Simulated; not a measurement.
# H₅N₂O₂V: one molecule under many settings

How do the results and run time of H₅N₂O₂V respond when the settings are drawn wide?

Computed with an electronic-structure code, Gaussian basis. Level: the settings change from run to run.

**1. The geometry**

An earlier PBE0-D4 in a triple-zeta def2 set relaxation fixed the geometry.

SMILES `[NH]=[V]([NH2])([OH])[OH]`, 10 atoms, charge 0, spin multiplicity 1.

Atoms are counted from 1 here; the program's logs count them from 0.

Bond lengths: N1–V2 1.607 Å, N1–H6 1.010 Å, V2–N3 1.828 Å, V2–O4 1.778 Å, V2–O5 1.778 Å, N3–H7 1.011 Å, N3–H8 1.006 Å, O4–H9 0.958 Å, O5–H10 0.958 Å. Angles: V2–N1–H6 175.8°, N1–V2–N3 104.1°, N1–V2–O4 111.4°, N1–V2–O5 111.4°, N3–V2–O4 110.7°, N3–V2–O5 110.7°, O4–V2–O5 108.5°, V2–N3–H7 120.6°, V2–N3–H8 127.2°, H7–N3–H8 112.1°, V2–O4–H9 123.2°, V2–O5–H10 123.2°.

**2. LC-wPBE/6-31G***

Set apart from the defaults: charge -1, multiplicity 2.

in.yaml

```yaml
crystal:
  periodic: [false, false, false]
  atoms:
    - {symbol: N, position_ang: [-1.106295, 0.505557, -0.902980]}
    - {symbol: V, position_ang: [0.070168, 0.208235, 0.151201]}
    - {symbol: N, position_ang: [0.502591, -1.542931, -0.145777]}
    - {symbol: O, position_ang: [-0.482825, 0.443638, 1.824334]}
    - {symbol: O, position_ang: [1.475928, 1.259159, -0.131704]}
    - {symbol: H, position_ang: [-1.848097, 0.760763, -1.539476]}
    - {symbol: H, position_ang: [1.229360, -1.992708, 0.394533]}
    - {symbol: H, position_ang: [0.089773, -2.165972, -0.818772]}
    - {symbol: H, position_ang: [-1.395243, 0.624213, 2.055292]}
    - {symbol: H, position_ang: [1.547842, 1.848844, -0.883749]}
basis:
  gaussian: {orbitals: "6-31G*"}
total_charge: -1
magnetization: {spin_polarized: true, initial_magnetization: 1}
hamiltonian: {xc: {name: LC-wPBE}}
output: {forces: true}
```

Command:

```
$ dft run in.yaml --threads 4 --pin off --events-out ev --progress --plain --max-ram 10444MiB
```

What it wrote (excerpt; [...] marks lines left out):

```text
Functional definition: LC-wPBE
  name "LC-wPBE"
  cite "Vydrov & Scuseria, J. Chem. Phys. 125, 234109 (2006) doi:10.1063/1.2409292"
  cite "Heyd & Scuseria, J. Chem. Phys. 120, 7274 (2004) doi:10.1063/1.1668634"
  cite "Ernzerhof & Perdew, J. Chem. Phys. 109, 3313 (1998) doi:10.1063/1.476928"
  cite "Perdew, Burke & Ernzerhof, Phys. Rev. Lett. 77, 3865 (1996) doi:10.1103/PhysRevLett.77.3865"
  parent pbe
[...]
1288 factors; their error is unknown
356 factors; integrals over basis functions are off by at most 3.3e-5 eV
[...]
mean field -32833.43583584 eV, -1206.6065116650 hartree, gradient 9.9e-7 eV, S^2 0.755179; 6 other end points of the search recorded, 0 dependent functions left out
[...]
reference -32833.43583585 eV, -1206.6065116655 hartree; 30, 29 occupied and 76, 77 virtual orbitals, 1288 factors
Total energy: -32833.43583585 eV, -1206.6065116655 hartree
Atom 0 at    -1.106295     0.505557    -0.902980 Å, force    -2.527977     1.097770    -2.073754 eV/Å
Atom 1 at     0.070168     0.208235     0.151201 Å, force     0.312855    -1.419262    -0.279216 eV/Å
Atom 2 at     0.502591    -1.542931    -0.145777 Å, force     0.805488    -1.256563     0.282570 eV/Å
Atom 3 at    -0.482825     0.443638     1.824334 Å, force    -0.541248     0.620070     2.546011 eV/Å
Atom 4 at     1.475928     1.259159    -0.131704 Å, force     2.061855     1.704161    -0.053824 eV/Å
Atom 5 at    -1.848097     0.760763    -1.539476 Å, force    -0.001891     0.101132     0.040206 eV/Å
Atom 6 at     1.229360    -1.992708     0.394533 Å, force     0.092741    -0.398424    -0.073266 eV/Å
Atom 7 at     0.089773    -2.165972    -0.818772 Å, force    -0.027238    -0.094639    -0.066641 eV/Å
Atom 8 at    -1.395243     0.624213     2.055292 Å, force    -0.074006    -0.171334    -0.174380 eV/Å
Atom 9 at     1.547842     1.848844    -0.883749 Å, force    -0.100579    -0.182910    -0.147706 eV/Å
Dipole moment:    -0.179124    -0.075760    -0.211060 e Å
```

Wall time 13 s (4 threads of Arm Neoverse V2, shared host); peak memory 0.38 GiB.

Largest force 3.449 eV/Å, ⟨S²⟩ 0.755.

**3. rPW86-PBE/cc-pVTZ-DK**

Options: density fitting with def2-universal-jkfit, finite nuclei, the search for lower states set to light.

in.yaml, as its differences from that of step 2:

```diff
@@ -14,6 +14,5 @@
 basis:
-  gaussian: {orbitals: "6-31G*"}
-total_charge: -1
-magnetization: {spin_polarized: true, initial_magnetization: 1}
-hamiltonian: {xc: {name: LC-wPBE}}
+  gaussian: {orbitals: cc-pVTZ-DK, fitting: {mean_field: def2-universal-jkfit}, nuclear_model: gaussian}
+hamiltonian: {xc: {name: rPW86-PBE}}
+scf: {lower_state_search: light}
 output: {forces: true}
```

Launched as before.

What it wrote (excerpt; [...] marks lines left out):

```text
Functional definition: rPW86-PBE
  name "rPW86-PBE"
  cite "Murray, Lee & Langreth, J. Chem. Theory Comput. 5, 2754 (2009) doi:10.1021/ct900365q"
  cite "Perdew, Burke & Ernzerhof, Phys. Rev. Lett. 77, 3865 (1996) doi:10.1103/PhysRevLett.77.3865"
  parent pbe
[...]
662 factors; integrals over basis functions are off by at most 8.5e-1 eV
[...]
mean field -33029.82299495 eV, -1213.8236066462 hartree, gradient 1.1e-5 eV, S^2 0.000000; 0 other end points of the search recorded, 0 dependent functions left out
[...]
reference -33029.82317028 eV, -1213.8236130897 hartree; 29, 29 occupied and 229, 229 virtual orbitals, 662 factors
Total energy: -33029.82317028 eV, -1213.8236130897 hartree
Relativity: scalar
Atom 0 at    -1.106295     0.505557    -0.902980 Å, force    -1.174959     0.280169    -1.059675 eV/Å
Atom 1 at     0.070168     0.208235     0.151201 Å, force     0.601174    -0.127146     0.548759 eV/Å
Atom 2 at     0.502591    -1.542931    -0.145777 Å, force     0.152275    -0.558329    -0.080355 eV/Å
Atom 3 at    -0.482825     0.443638     1.824334 Å, force     0.169535     0.044569     0.805046 eV/Å
Atom 4 at     1.475928     1.259159    -0.131704 Å, force     0.736939     0.280891     0.238226 eV/Å
Atom 5 at    -1.848097     0.760763    -1.539476 Å, force    -0.204167     0.072369    -0.174348 eV/Å
Atom 6 at     1.229360    -1.992708     0.394533 Å, force     0.178677    -0.167521     0.109052 eV/Å
Atom 7 at     0.089773    -2.165972    -0.818772 Å, force    -0.071730    -0.209763    -0.159288 eV/Å
Atom 8 at    -1.395243     0.624213     2.055292 Å, force    -0.451319     0.085431     0.143270 eV/Å
Atom 9 at     1.547842     1.848844    -0.883749 Å, force     0.063575     0.299330    -0.370689 eV/Å
Dipole moment:    -0.296365    -0.082371    -0.331212 e Å
```

Wall time 7 s (4 threads of Arm Neoverse V2, shared host); peak memory 0.45 GiB.

Largest force 1.607 eV/Å, dipole 2.17 D.

**4. RPBE/def2-TZVPP**

This run has D4 dispersion.

in.yaml, as its differences from that of step 3:

```diff
@@ -14,5 +14,3 @@
 basis:
-  gaussian: {orbitals: cc-pVTZ-DK, fitting: {mean_field: def2-universal-jkfit}, nuclear_model: gaussian}
-hamiltonian: {xc: {name: rPW86-PBE}}
-scf: {lower_state_search: light}
-output: {forces: true}
+  gaussian: {orbitals: def2-TZVPP}
+hamiltonian: {xc: {name: RPBE}, dispersion: d4}
```

Launched as before.

What it wrote:

```text
Functional definition: RPBE
  name "RPBE"
  cite "Hammer, Hansen & Nørskov, Phys. Rev. B 59, 7413 (1999) doi:10.1103/PhysRevB.59.7413"
  cite "Perdew, Burke & Ernzerhof, Phys. Rev. Lett. 77, 3865 (1996) doi:10.1103/PhysRevLett.77.3865"
  parameter kappa = 0.804
  parameter beta = 0.06672455060314922
  exchange = rpbe_x(kappa = kappa, mu = beta*pi^2/3)
  correlation = pbe_c(beta = beta)
1347 factors; their error is unknown
mean field evaluation 1: about -32821.5878 eV, gradient 1.3e2 eV
mean field evaluation 2: about -32401.0671 eV, gradient 5.5e2 eV
mean field evaluation 4: about -32807.8297 eV, gradient 1.8e2 eV
mean field evaluation 8: about -32848.9788 eV, gradient 2.5e-1 eV
mean field -32848.97888567 eV, -1207.1777082109 hartree, gradient 2.0e-5 eV, S^2 0.000000; 0 other end points of the search recorded, 0 dependent functions left out
reference -32848.97893083 eV, -1207.1777098705 hartree; 29, 29 occupied and 229, 229 virtual orbitals, 1347 factors
Total energy: -32849.66382431 eV, -1207.2028792417 hartree
```

Wall time 2.7 s (4 threads of Arm Neoverse V2, shared host); peak memory 0.36 GiB.

**5. B3LYP5/def2-TZVPD**

Set apart from the defaults: high accuracy.

in.yaml, as its differences from that of step 4:

```diff
@@ -14,3 +14,5 @@
 basis:
-  gaussian: {orbitals: def2-TZVPP}
-hamiltonian: {xc: {name: RPBE}, dispersion: d4}
+  gaussian: {orbitals: def2-TZVPD}
+hamiltonian: {xc: {name: B3LYP5}}
+accuracy: high
+output: {forces: true}
```

Launched as before.

What it wrote (excerpt; [...] marks lines left out):

```text
Functional definition: B3LYP5
  name "B3LYP5"
  cite "Stephens, Devlin, Chabalowski & Frisch, J. Phys. Chem. 98, 11623 (1994) doi:10.1021/j100096a001"
  cite "Becke, Phys. Rev. A 38, 3098 (1988) doi:10.1103/PhysRevA.38.3098"
  cite "Lee, Yang & Parr, Phys. Rev. B 37, 785 (1988) doi:10.1103/PhysRevB.37.785"
  cite "Vosko, Wilk & Nusair, Can. J. Phys. 58, 1200 (1980) doi:10.1139/p80-159"
[...]
4194 factors; integrals over basis functions are off by at most 4.2e-9 eV
[...]
mean field -32844.23327307 eV, -1207.0033101643 hartree, gradient 5.8e-8 eV, S^2 0.000000; 0 other end points of the search recorded, 0 dependent functions left out
[...]
reference -32844.23332443 eV, -1207.0033120518 hartree; 29, 29 occupied and 218, 218 virtual orbitals, 4194 factors
Total energy: -32844.23332443 eV, -1207.0033120518 hartree
Atom 0 at    -1.106295     0.505557    -0.902980 Å, force    -0.518023     0.135884    -0.461956 eV/Å
Atom 1 at     0.070168     0.208235     0.151201 Å, force     0.222322    -0.067194     0.194382 eV/Å
Atom 2 at     0.502591    -1.542931    -0.145777 Å, force     0.087328    -0.308176    -0.041086 eV/Å
Atom 3 at    -0.482825     0.443638     1.824334 Å, force     0.012303     0.029579     0.365948 eV/Å
Atom 4 at     1.475928     1.259159    -0.131704 Å, force     0.326454     0.160218     0.052044 eV/Å
Atom 5 at    -1.848097     0.760763    -1.539476 Å, force    -0.065167     0.023824    -0.055378 eV/Å
Atom 6 at     1.229360    -1.992708     0.394533 Å, force     0.057707    -0.064181     0.030994 eV/Å
Atom 7 at     0.089773    -2.165972    -0.818772 Å, force    -0.013284    -0.082716    -0.047821 eV/Å
Atom 8 at    -1.395243     0.624213     2.055292 Å, force    -0.167007     0.039793     0.093351 eV/Å
Atom 9 at     1.547842     1.848844    -0.883749 Å, force     0.057366     0.132968    -0.130478 eV/Å
Dipole moment:    -0.334860    -0.082783    -0.369935 e Å
```

Wall time 22 s (4 threads of Arm Neoverse V2, shared host); peak memory 1.9 GiB.

Largest force 0.707 eV/Å, dipole 2.43 D.

**6. PBEsol/def2-TZVPP**

Set apart from the defaults: a grid of angular degree 23, D4 dispersion.

in.yaml, as its differences from that of step 5:

```diff
@@ -14,5 +14,3 @@
 basis:
-  gaussian: {orbitals: def2-TZVPD}
-hamiltonian: {xc: {name: B3LYP5}}
-accuracy: high
-output: {forces: true}
+  gaussian: {orbitals: def2-TZVPP, final_grid: {core_spheres: 8, valence_spheres: 7, degree: 23}}
+hamiltonian: {xc: {name: PBEsol}, dispersion: d4}
```

The command is unchanged.

What it wrote:

```text
Functional definition: PBEsol
  name "PBEsol"
  cite "Perdew et al., Phys. Rev. Lett. 100, 136406 (2008) doi:10.1103/PhysRevLett.100.136406"
  cite "Perdew, Burke & Ernzerhof, Phys. Rev. Lett. 77, 3865 (1996) doi:10.1103/PhysRevLett.77.3865"
  parent pbesol
  exchange = pbesol_x
  correlation = pbesol_c
1347 factors; their error is unknown
mean field evaluation 1: about -32758.6645 eV, gradient 1.3e2 eV
mean field evaluation 2: about -32364.9200 eV, gradient 5.3e2 eV
mean field evaluation 4: about -32747.4904 eV, gradient 1.7e2 eV
mean field evaluation 8: about -32784.8088 eV, gradient 2.4e-1 eV
mean field -32784.80881964 eV, -1204.8195017802 hartree, gradient 8.6e-5 eV, S^2 0.000000; 0 other end points of the search recorded, 0 dependent functions left out
reference -32784.80886963 eV, -1204.8195036173 hartree; 29, 29 occupied and 229, 229 virtual orbitals, 1347 factors
Total energy: -32784.87625869 eV, -1204.8219801196 hartree
```

It took 1.8 s on 4 threads of Arm Neoverse V2, shared host; peak memory 0.34 GiB.

[end of part 1 of 2]
